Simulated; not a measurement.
# TiPt3: stress in a strained cell, part 2 of 2

TiPt3 is deformed so: equal xx and yy strain of +1 %. What stress and forces result, by LAPW, PAW and all-electron datasets made for the crystal?

DFT PBEsol; a database cell (COD). «Crystal datasets» are all-electron PAW datasets made for this crystal. Earlier steps stand in the parts before.

## (4) PAW with frozen cores

input.yaml

```yaml
crystal:
  lattice:
    - [3.93597, 0.0, 0.0]
    - [0.0, 3.93597, 0.0]
    - [0.0, 0.0, 3.897]
  atoms:
    - { symbol: Ti, position: [0.0, 0.0, 0.0] }
    - { symbol: Pt, position: [0.0, 0.5, 0.5] }
    - { symbol: Pt, position: [0.5, 0.0, 0.5] }
    - { symbol: Pt, position: [0.5, 0.5, 0.0] }
kpoints:
  mp_grid: { grid: [9, 9, 9] }
scf:
  occupations: { method: fermi_dirac, width: 0.05 }
hamiltonian:
  xc: pbesol
  pseudopotentials: { kind: paw }
output:
  forces: true
  stress: true
  eigenvalues: true
  efg: { contact_densities: true }
  write_density: true
  write_potential: true
  elf: true
  volumetric_format: npy
```

Launch:

```sh
> dft run input.yaml --threads 1 --pin off --max-ram 4096MiB --backend cpu --events-out ev --progress --plain --runs-dir out
```

Standard output:

```text
Pt: output.efg is read without spin–orbit coupling, which moves field gradients at and beside such atoms by some per cent and up to a factor of two; PAW files take it under magnetization.noncollinear and magnetization.spin_orbit
Engine: dft
Pseudopotentials: kind: paw
Pseudopotential: Ti, paw, valence charge 12, recommended cutoff 420 eV (normal)
Pseudopotential: Pt, paw, valence charge 18, recommended cutoff 420 eV (normal)
Functional definition: PBEsol
  exchange = pbesol_x
  correlation = pbesol_c
Crystal: 4 atoms, lattice volume = 60.372 Å³
Basis set: ecut = 420 eV, 1205 PW (Γ), exchange–correlation on 54×54×54 points (8 copies of the dense FFT grid, shifted against one another)
Bands: 40, of which v1, the nominal top of the filled ones, is band 33 counted from 1 (32 counted from 0)
Symmetry: 16 space group operations
Space group: P4/mmm (ITA 123), of the structure as read, at distance tolerance 3.9e-5 Å
k-points: 75 of 729
Non-local potential: Ti, projectors of the file, l = 0: 3, l = 1: 2, l = 2: 3, l = 3: 1
Non-local potential: Pt, projectors of the file, l = 0: 3, l = 1: 2, l = 2: 2, l = 3: 1
PAW form: soft (Blöchl's): semilocal exchange-correlation on the pseudo side does not see the compensation charge
PAW frozen core: Ti, regenerated for the run's functional, and the local potential with it (the file was generated under x = pbe(κ = 0.804, μ = 0.2195149727645171), c = pbe(β = 0.06672455060314922))
PAW frozen core: Pt, regenerated for the run's functional, and the local potential with it (the file was generated under x = pbe(κ = 0.804, μ = 0.2195149727645171), c = pbe(β = 0.06672455060314922))
PAW one-centre angular grid: Ti, 590 points (default); XC on 64 Gauss nodes
PAW one-centre angular grid: Pt, 590 points (default); XC on 64 Gauss nodes
Initial density: superposition of atomic densities (neutral atoms: chi_scale 0, normalization atom), corrected by the library's trained network
Initial wavefunctions: pseudopotential atomic-orbital guess
Functional: x = pbesol(κ = 0.804, μ = 0.12345679012345678), c = pbesol(β = 0.046)
SCF iter   1: F=—  HF=-39628.901608 eV  |F-HF|=—  |Δ(HF+E_count)|=         —  Δρ=1.62e-2  dr2=2.19e-1  ethr=1.77e-3  ⟨swp⟩=5.5  Hψ=9610  notcnv=0
preconditioner: auto → Kerker (q_TF=auto, 2.769 Å⁻¹)  [metal: Δε(μ)=0.073 eV  Ē_g=6.026 eV  σ=0.050 eV  W_gap=0.35  n_scr=18 (ndim 8)  ℏωp=27.9 eV  f_vac=0.000  D(μ)=1.12/eV (n_scr^D=6)]
SCF iter   2: F=—  HF=-39628.886802 eV  |F-HF|=—  |Δ(HF+E_count)|=   1.48e-2  Δρ=8.87e-3  dr2=7.20e-2  ethr=3.31e-4  ⟨swp⟩=2.0  Hψ=4038  notcnv=0  defer=2
SCF iter   3: F=—  HF=-39628.879045 eV  |F-HF|=—  |Δ(HF+E_count)|=   7.76e-3  Δρ=7.90e-4  dr2=1.70e-4  ethr=1.09e-4  ⟨swp⟩=2.0  Hψ=3472  notcnv=0  defer=2
SCF iter   4: F=—  HF=-39628.879119 eV  |F-HF|=—  |Δ(HF+E_count)|=   7.35e-5  Δρ=1.74e-4  dr2=2.31e-5  ethr=2.57e-7  ⟨swp⟩=2.4  Hψ=5161  notcnv=0  defer=2
SCF iter   5: F=—  HF=-39628.879113 eV  |F-HF|=—  |Δ(HF+E_count)|=   5.76e-6  Δρ=3.64e-5  dr2=7.65e-7  ethr=3.50e-8  ⟨swp⟩=1.0  Hψ=3000  notcnv=0  defer=2
SCF iter   6: F=-39628.879113 eV  HF=-39628.879113 eV  |F-HF|=3.78e-8  |Δ(HF+E_count)|=   2.42e-8  Δρ=8.79e-6  dr2=7.05e-8  ethr=1.52e-10  ⟨swp⟩=8.2  Hψ=17526  notcnv=0
SCF 1 converged in 6 iterations: F = -39628.879113 eV  dr2 = 7.05e-8
SCF converged after 6 iterations
Free energy (F): -39628.879113 eV
Harris-Foulkes:  -39628.879113 eV  (|F-HF|=3.78e-8)
Internal energy: -39628.867216 eV  (E = F + TS)
E sigma→0 (E₀):  -39628.873165 eV
Entropy (-TS):   -0.011897 eV (-2.974 meV/atom)
Fermi energy:    21.882814 eV
--- Per-component energies (eV) ---
  E_band       = -569.354755
  E_kinetic    = 2186.708263
  E_local      = -5313.243203  (includes V_loc(G=0)·N_el)
  E_nonlocal   = 613.254313
  E_hartree    = 2009.019487
  E_xc         = -880.516222
  E_vxc        = -1032.422016  (∫ρ·V_xc dr)
  E_paw        = -28969.809495  (= ΣΔE_a)
  E_vpaw       = -1041.692706  (= ΣTr[D̂ρ^β])
  E_aug_tail   = 0.000683  (compensation charges beyond the density's cutoff)
  E_ewald      = -9275.281369
  E_core_change = 1.000328  (= ΣΔE_core)
  E_smearing   = -0.011897  (= −TS)
  E_closure    = -0.000000  (closes the sum)
  Σ components = -39628.879113   (vs F -39628.879113, Δ=0.00e0)
--- Forces (eV/Å), atoms counted from 1 ---
  atom   1  Ti     0.00000000    -0.00000000     0.00000000
  atom   2  Pt    -0.00000000    -0.00000000    -0.00000000
  atom   3  Pt    -0.00000000    -0.00000000    -0.00000000
  atom   4  Pt     0.00000000    -0.00000000    -0.00000000
  max |Σ_I F_I| component: 1.90e-28 eV/Å
--- Stress (GPa, compression-positive) ---
       -5.091437      -0.000000      -0.000000
       -0.000000      -5.091437      -0.000000
       -0.000000      -0.000000      -3.464897
  P = ⅓ Tr σ = -4.5493 GPa (-45.493 kbar)
--- PAW observables at the nuclei: V_zz in 10²¹ V/m², potentials from the cell's mean, atoms counted from 1 ---
  atom   1  Ti V_zz =    -0.065463   η = 0.0000   by run symmetry: allowed
            electrostatic potential = -2541.898349 V   contact ρ = 56642.699179 e/Å³
  atom   2  Pt V_zz =    -7.537585   η = 0.1072   by run symmetry: allowed
            electrostatic potential = -16126.026145 V   contact ρ = 12069388.830300 e/Å³
  atom   3  Pt V_zz =    -7.537585   η = 0.1072   by run symmetry: allowed
            electrostatic potential = -16126.026145 V   contact ρ = 12069388.830300 e/Å³
  atom   4  Pt V_zz =    -7.503703   η = 0.0000   by run symmetry: allowed
            electrostatic potential = -16126.039775 V   contact ρ = 12069387.325094 e/Å³
--- Band table (eV; the first three rows and the last of 75) ---
  k-point 0: bands = ["-77.1636", "-77.1345", "-77.1242", "-36.0564", "-31.4905", "-31.4905", "-31.4897", "-31.3189", "-31.3110", "-31.3110", "-31.1670", "-31.1670", "-31.1600", "-12.3800", "-12.3800", "-12.3771", "11.7724", "14.6123", "14.9577", "14.9771", "15.2721", "15.2748", "15.2748", "18.2973", "18.2973", "18.3911", "20.1624", "20.2800", "21.3526", "21.8440", "21.9285", "21.9285", "23.2273", "23.2520", "23.3466", "23.3466", "23.5436", "23.8388", "23.8922", "23.8922"]
  k-point 1: bands = ["-77.1629", "-77.1345", "-77.1250", "-36.0566", "-31.4849", "-31.4849", "-31.4806", "-31.3193", "-31.3121", "-31.3121", "-31.1716", "-31.1716", "-31.1697", "-12.3807", "-12.3806", "-12.3806", "11.9364", "14.7162", "15.0362", "15.0948", "15.3326", "15.3728", "15.3728", "18.2906", "18.3459", "18.3459", "20.1427", "20.1854", "21.2088", "21.2233", "21.2233", "21.8444", "22.5941", "23.0984", "23.0984", "23.1513", "23.3428", "23.8343", "24.7495", "24.7495"]
  k-point 2: bands = ["-77.1607", "-77.1345", "-77.1271", "-36.0572", "-31.4695", "-31.4695", "-31.4543", "-31.3204", "-31.3156", "-31.3156", "-31.1973", "-31.1837", "-31.1837", "-12.3897", "-12.3822", "-12.3822", "12.4109", "14.9958", "15.1888", "15.4864", "15.5052", "15.6634", "15.6634", "18.0186", "18.4577", "18.4577", "19.7547", "20.1169", "20.1169", "20.2309", "20.7941", "21.0877", "21.8456", "22.6155", "22.6155", "22.9611", "23.0240", "23.8237", "26.1670", "26.1670"]
  k-point 74: bands = ["-77.1452", "-77.1446", "-77.1322", "-36.0546", "-31.5578", "-31.4732", "-31.4730", "-31.4712", "-31.2158", "-31.2039", "-31.2031", "-31.1742", "-31.1562", "-12.3915", "-12.3906", "-12.3897", "14.5348", "14.6421", "14.6440", "15.0491", "17.4092", "17.4663", "17.5701", "18.1500", "18.3212", "18.3665", "18.8257", "18.9359", "20.3561", "20.4107", "20.4249", "20.9767", "21.4274", "21.9819", "22.0000", "23.0116", "23.0272", "23.4276", "23.4974", "23.5350"]
```

Wall time 6.3 s (1 thread of Intel Xeon 6975P-C (Granite Rapids), shared host); peak memory 0.56 GiB.

This run gives: pressure -4.55 GPa; no gap; Vzz Ti1 -0.07 (η = 0.00), Pt2 -7.54 (η = 0.11), Pt4 -7.50 (η = 0.00) (10²¹ V/m²).

Density in a lattice plane of the grid's cell (edges 3.94 and 3.90 Å, at 0.000 of the third edge), which holds Ti and Pt.

Ten even steps from '0' (0.15 e/Å³) to '9' (11.99 e/Å³):
```
876310000000000000001367
654210000000000000001245
221100000000000000000112
000000000000000000000000
000000000000000000000000
000000000011111000000000
000000001234443210000000
000000012356765321000000
000000013578987531000000
000000013589998531000000
000000013578987531000000
000000012356765321000000
000000001234443210000000
000000000011111000000000
000000000000000000000000
000000000000000000000000
221100000000000000000112
654210000000000000001245
876310000000000000001367
886420000000000000002468
```
Columns run along the first of these edges and rows up along the second, over one cell in 24 and 20 even steps from the bottom left corner. Atoms in the plane (fractional): Ti at (0.00, 0.00), Pt at (0.50, 0.50).

ELF in the same plane.

Ten even steps from ' ' (0.00) to '@' (0.68):
```
..--**%%##==......::----------::......==##%%**--
**%%@@%%**--....::--------------::....--**%%@@%%
@@@@%%**==::..::--======--======--::..::==**%%@@
++++==::::::--======================--::::::==++
........::--==++====++++++++++====++==--::......
......::--==++++++++**######**++++++++==--::....
..::::--======++**##%%@@@@@@%%##**++======--::::
::::----======**##%%@@@@@@@@@@%%##**======----::
::------====++**%%@@@@@@@@@@@@@@%%**++====------
--------====++**%%@@@@@@@@@@@@@@%%**++====------
::------====++**%%@@@@@@@@@@@@@@%%**++====------
::::----======**##%%@@@@@@@@@@%%##**======----::
..::::--======++**##%%@@@@@@%%##**++======--::::
......::--==++++++++**######**++++++++==--::....
........::--==++====++++++++++====++==--::......
++++==::::::--======================--::::::==++
@@@@%%**==::..::--======--======--::..::==**%%@@
**%%@@%%**--....::--------------::....--**%%@@%%
..--**%%##==......::----------::......==##%%**--
    ++%%%%==......::::::::::::::......==%%%%++  
```
Columns run along the first of these edges and rows up along the second, over one cell in 24 and 20 even steps from the bottom left corner. Atoms in the plane (fractional): Ti at (0.00, 0.00), Pt at (0.50, 0.50).

Both are smooth fields of the valence electrons: close to the nuclei they are not physical.

## (5) Datasets made for this crystal

input.yaml, as its differences from that of step 4:

```diff
@@ -16,3 +16,3 @@
   xc: pbesol
-  pseudopotentials: { kind: paw }
+  pseudopotentials: { kind: all_electron, datasets: crystal }
 output:
@@ -22,5 +22 @@
   efg: { contact_densities: true }
-  write_density: true
-  write_potential: true
-  elf: true
-  volumetric_format: npy
```

Launch:

```sh
> dft run input.yaml --threads 1 --pin off --max-ram 4096MiB --backend cpu --events-out ev --progress --plain --runs-dir out
```

Standard output:

```text
hamiltonian.pseudopotentials.datasets: crystal makes datasets for this crystal and solves the spheres of its atoms anew in each pass: cutoff 280.0 eV, the density's 1120.0 eV; for an error of 0.50 meV an atom under PBE, 2.0 meV for the cell; an energy difference from a run of another recipe may be off by several times the error for the cell, under r2SCAN by more, where some 0.1 meV an atom stays at smaller errors; Ti in spheres of 1.376 Å, 4 of its electrons in bands, 8 on its site; Pt in spheres of 1.376 Å, 10 of its electrons in bands, 8 on its site; only band paths and densities of states list, in semicore columns, the levels of the semicore shells that are solved separately: 3s of Ti, 3p of Ti, 5s of Pt, 5p of Pt
band count auto-derived: 25 (N_el = 34.0; filled up to band 17; 21 by the electrons, moments and atoms)
Pt: output.efg is read without spin–orbit coupling, which moves field gradients at and beside such atoms by some per cent and up to a factor of two; PAW files take it under magnetization.noncollinear and magnetization.spin_orbit
[... 2 set-up lines as earlier in the session ...]
Pseudopotential: Ti, paw, valence charge 12, recommended cutoff 280 eV (normal), Koelling and Harmon's equation, gaussian nucleus
Pseudopotential: Pt, paw, valence charge 18, recommended cutoff 280 eV (normal), Koelling and Harmon's equation, gaussian nucleus
[... 3 set-up lines as earlier in the session ...]
Crystal: 4 atoms, lattice volume = 60.372 Å³
Basis set: ecut = 280 eV, 619 PW (Γ), exchange–correlation on 48×48×48 points (8 copies of the dense FFT grid, shifted against one another)
Bands: 25, of which v1, the nominal top of the filled ones, is band 17 counted from 1 (16 counted from 0)
[... 2 set-up lines as earlier in the session ...]
k-points: 75 of 729
Non-local potential: Ti, projectors of the file, l = 0: 1, l = 1: 1, l = 2: 2
Non-local potential: Pt, projectors of the file, l = 0: 1, l = 1: 1, l = 2: 2
[... 1 set-up line as earlier in the session ...]
PAW one-centre angular grid: Ti, 590 points (default); XC on its mesh's 1951 points in the sphere
PAW one-centre angular grid: Pt, 590 points (default); XC on its mesh's 1817 points in the sphere
Initial density: superposition of atomic densities (neutral atoms: chi_scale 0, normalization atom)
[... 2 set-up lines as earlier in the session ...]
iter 1 solved again at ethr=6.07e-2 eV; its pass at ethr=1.00e-1 eV (dr2=2.06e1 eV) is discarded
SCF iter   1: F=—  HF=-1525668.387140 eV  |F-HF|=—  |Δ(HF+E_count)|=         —  Δρ=1.58e-1  dr2=2.10e1  ethr=6.07e-2  ⟨swp⟩=2.1  Hψ=9994  notcnv=0
preconditioner: auto → Kerker (q_TF=auto, 2.479 Å⁻¹)  [metal: Δε(μ)=0.005 eV  Ē_g=6.429 eV  σ=0.050 eV  W_gap=0.03  n_scr=18 (ndim 8)  ℏωp=27.9 eV  f_vac=0.000  D(μ)=5.48/eV (n_scr^D=80)]
SCF iter   2: F=—  HF=-1525666.467801 eV  |F-HF|=—  |Δ(HF+E_count)|=    1.92e0  Δρ=7.07e-2  dr2=3.72e0  ethr=6.07e-2  ⟨swp⟩=2.1  Hψ=3758  notcnv=0
SCF iter   3: F=—  HF=-1525665.644025 eV  |F-HF|=—  |Δ(HF+E_count)|=   8.24e-1  Δρ=2.73e-2  dr2=4.80e-1  ethr=1.09e-2  ⟨swp⟩=3.0  Hψ=4338  notcnv=0
iter 4 solved again at ethr=1.03e-4 eV; its pass at ethr=1.41e-3 eV (dr2=3.52e-2 eV) is discarded
SCF iter   4: F=—  HF=-1525665.510393 eV  |F-HF|=—  |Δ(HF+E_count)|=   1.34e-1  Δρ=7.36e-3  dr2=3.47e-2  ethr=1.03e-4  ⟨swp⟩=2.2  Hψ=8267  notcnv=0
SCF iter   5: F=—  HF=-1525665.538302 eV  |F-HF|=—  |Δ(HF+E_count)|=   2.79e-2  Δρ=6.03e-3  dr2=3.49e-2  ethr=1.02e-4  ⟨swp⟩=3.0  Hψ=4787  notcnv=0
SCF iter   6: F=—  HF=-1525665.540731 eV  |F-HF|=—  |Δ(HF+E_count)|=   2.43e-3  Δρ=9.73e-4  dr2=6.29e-4  ethr=1.02e-4  ⟨swp⟩=2.5  Hψ=3688  notcnv=0
SCF iter   7: F=—  HF=-1525665.543253 eV  |F-HF|=—  |Δ(HF+E_count)|=   2.52e-3  Δρ=3.07e-4  dr2=4.56e-5  ethr=1.85e-6  ⟨swp⟩=3.1  Hψ=4516  notcnv=0
SCF iter   8: F=—  HF=-1525665.543245 eV  |F-HF|=—  |Δ(HF+E_count)|=   7.66e-6  Δρ=1.22e-4  dr2=1.43e-5  ethr=1.34e-7  ⟨swp⟩=3.0  Hψ=3432  notcnv=0
SCF iter   9: F=—  HF=-1525665.543244 eV  |F-HF|=—  |Δ(HF+E_count)|=   1.19e-6  Δρ=2.79e-5  dr2=6.14e-7  ethr=4.20e-8  ⟨swp⟩=2.0  Hψ=3252  notcnv=0
SCF iter  10: F=-1525665.543244 eV  HF=-1525665.543244 eV  |F-HF|=9.78e-9  |Δ(HF+E_count)|=   9.20e-8  Δρ=6.13e-6  dr2=2.39e-8  ethr=1.81e-9  ⟨swp⟩=3.0  Hψ=3920  notcnv=0
SCF 1 converged in 10 iterations: F = -1525665.543260 eV  dr2 = 2.39e-8
  Residual-converged pass: ⟨swp⟩=3.7  Hψ=4458  notcnv=0  max |occ|·‖R‖ = 6.7e-6 eV (tolerance 6.7e-6 eV)  dr2=2.36e-8  dr2_onsite=1.12e-8  max |Δocc| = 2.6e-9
SCF converged after 10 iterations
Free energy (F): -1525665.543260 eV
Harris-Foulkes:  -1525665.543260 eV  (|F-HF|=9.78e-9)
Internal energy: -1525665.531365 eV  (E = F + TS)
E sigma→0 (E₀):  -1525665.537313 eV
Entropy (-TS):   -0.011895 eV (-2.974 meV/atom)
Past the cutoff: the bands carry plane waves up to 1.75 times it, of which those up to 1.5 times it add -0.000402 eV an atom, each by itself; the spheres take 0.000226 eV an atom off the energy for waves past 1.75 times it
By the cutoff:   a pressure is off by up to 0.007 GPa (1.2 times the spheres' own share and the shells' term, over an atom's volume, and 0.004 GPa: a bound that held against runs at twice the plane waves)
Past the cutoffs: a stress includes 0.0022 GPa for waves and charges beyond them, in addition to the slope of what the spheres take
In the spheres:  the bands' charges fall short by 3.8e-7 e at most (sound up to 1e-3), those of shells solved beside the bands by 7.1e-7 e (sound up to 5e-4)
Fermi energy:    26.114940 eV
--- Per-component energies (eV) ---
  The terms above E_closure are by the made datasets' own strengths, without shells solved beside the bands.
--- Forces (eV/Å), atoms counted from 1 ---
  atom   1  Ti     0.00000000     0.00000000     0.00000000
  atom   2  Pt    -0.00000000     0.00000000     0.00000000
  atom   3  Pt    -0.00000000    -0.00000000     0.00000000
  atom   4  Pt     0.00000000    -0.00000000     0.00000000
  max |Σ_I F_I| component: 5.94e-29 eV/Å
--- Stress (GPa, compression-positive) ---
       -5.102338      -0.000000      -0.000000
       -0.000000      -5.102338      -0.000000
       -0.000000      -0.000000      -3.475392
  P = ⅓ Tr σ = -4.5600 GPa (-45.600 kbar)
  It holds what live shells' own plane waves past their cutoff add
--- PAW observables at the nuclei: V_zz in 10²¹ V/m², potentials from the cell's mean, atoms counted from 1 ---
  atom   1  Ti V_zz =    -0.070129   η = 0.0000   by run symmetry: allowed
            electrostatic potential = -2540.427289 V   contact ρ = 56689.649516 e/Å³
  atom   2  Pt V_zz =    -7.499690   η = 0.1113   by run symmetry: allowed
            electrostatic potential = -16123.131491 V   contact ρ = 12062255.035860 e/Å³
  atom   3  Pt V_zz =    -7.499690   η = 0.1113   by run symmetry: allowed
            electrostatic potential = -16123.131492 V   contact ρ = 12062255.035852 e/Å³
  atom   4  Pt V_zz =    -7.472618   η = 0.0000   by run symmetry: allowed
            electrostatic potential = -16123.144752 V   contact ρ = 12062253.528598 e/Å³
--- Band table (eV; the first three rows and the last of 75) ---
  k-point 0: bands = ["16.0025", "18.8421", "19.1892", "19.2087", "19.5035", "19.5063", "19.5063", "22.5313", "22.5313", "22.6252", "24.3950", "24.5125", "25.5876", "26.0770", "26.1616", "26.1616", "27.4601", "27.4848", "27.5751", "27.5751", "27.7721", "28.0716"]
  k-point 1: bands = ["16.1664", "18.9461", "19.2678", "19.3264", "19.5640", "19.6043", "19.6043", "22.5245", "22.5799", "22.5799", "24.3751", "24.4179", "25.4436", "25.4553", "25.4553", "26.0775", "26.8241", "27.3300", "27.3300", "27.3842", "27.5743", "28.0671"]
  k-point 2: bands = ["16.6408", "19.2257", "19.4204", "19.7181", "19.7365", "19.8949", "19.8949", "22.2520", "22.6915", "22.6915", "23.9868", "24.3485", "24.3485", "24.4631", "25.0284", "25.3174", "26.0787", "26.8475", "26.8475", "27.1939", "27.2559", "28.0564"]
  k-point 74: bands = ["18.7650", "18.8724", "18.8743", "19.2815", "21.6430", "21.7001", "21.8040", "22.3816", "22.5529", "22.5983", "23.0602", "23.1705", "24.5850", "24.6423", "24.6565", "25.2067", "25.6614", "26.2143", "26.2326", "27.2441", "27.2597", "27.6592"]
```

It took 22 s on 1 thread of Intel Xeon 6975P-C (Granite Rapids), shared host; peak memory 1 GiB.

Read from it: pressure -4.56 GPa; no gap; Vzz Ti1 -0.07 (η = 0.00), Pt2 -7.50 (η = 0.11), Pt4 -7.47 (η = 0.00) (10²¹ V/m²).

## (6) Side by side

Stress (GPa, compression positive):

```
          method     xx     yy     zz    yz    xz    xy
            LAPW  -5.11  -5.11  -3.48  0.00  0.00  0.00
             PAW  -5.09  -5.09  -3.46  0.00  0.00  0.00
crystal datasets  -5.10  -5.10  -3.48  0.00  0.00  0.00
```

| method | pressure (GPa) | Vzz Ti1 (10²¹ V/m²) | Vzz Pt2 (10²¹ V/m²) | Vzz Pt4 (10²¹ V/m²) | SCF cycles, all passes |
| --- | --- | --- | --- | --- | --- |
| LAPW | -4.56 | – | – | – | 14 |
| PAW | -4.55 | -0.07 | -7.54 | -7.50 | 6 |
| crystal datasets | -4.56 | -0.07 | -7.50 | -7.47 | 10 |

## (7) Outcome

What follows sums up all 2 parts.

| quantity | value |
| --- | --- |
| pressure | LAPW -4.56, PAW -4.55, crystal datasets -4.56 GPa |
| largest shear or deviatoric stress (LAPW) | 1.08 GPa |

The largest part of the stress beyond the pressure is 1.08 GPa in size, in the zz component; the atoms are carried along and not relaxed. No run of the undeformed cell stands beside it, so the pressure holds what the given cell had before the change. Crystal datasets: stress within 0.01 GPa of LAPW. Spin-orbit coupling is left out, though the cell holds Pt; in elements this heavy it can shift bands and gaps by tenths of an eV.
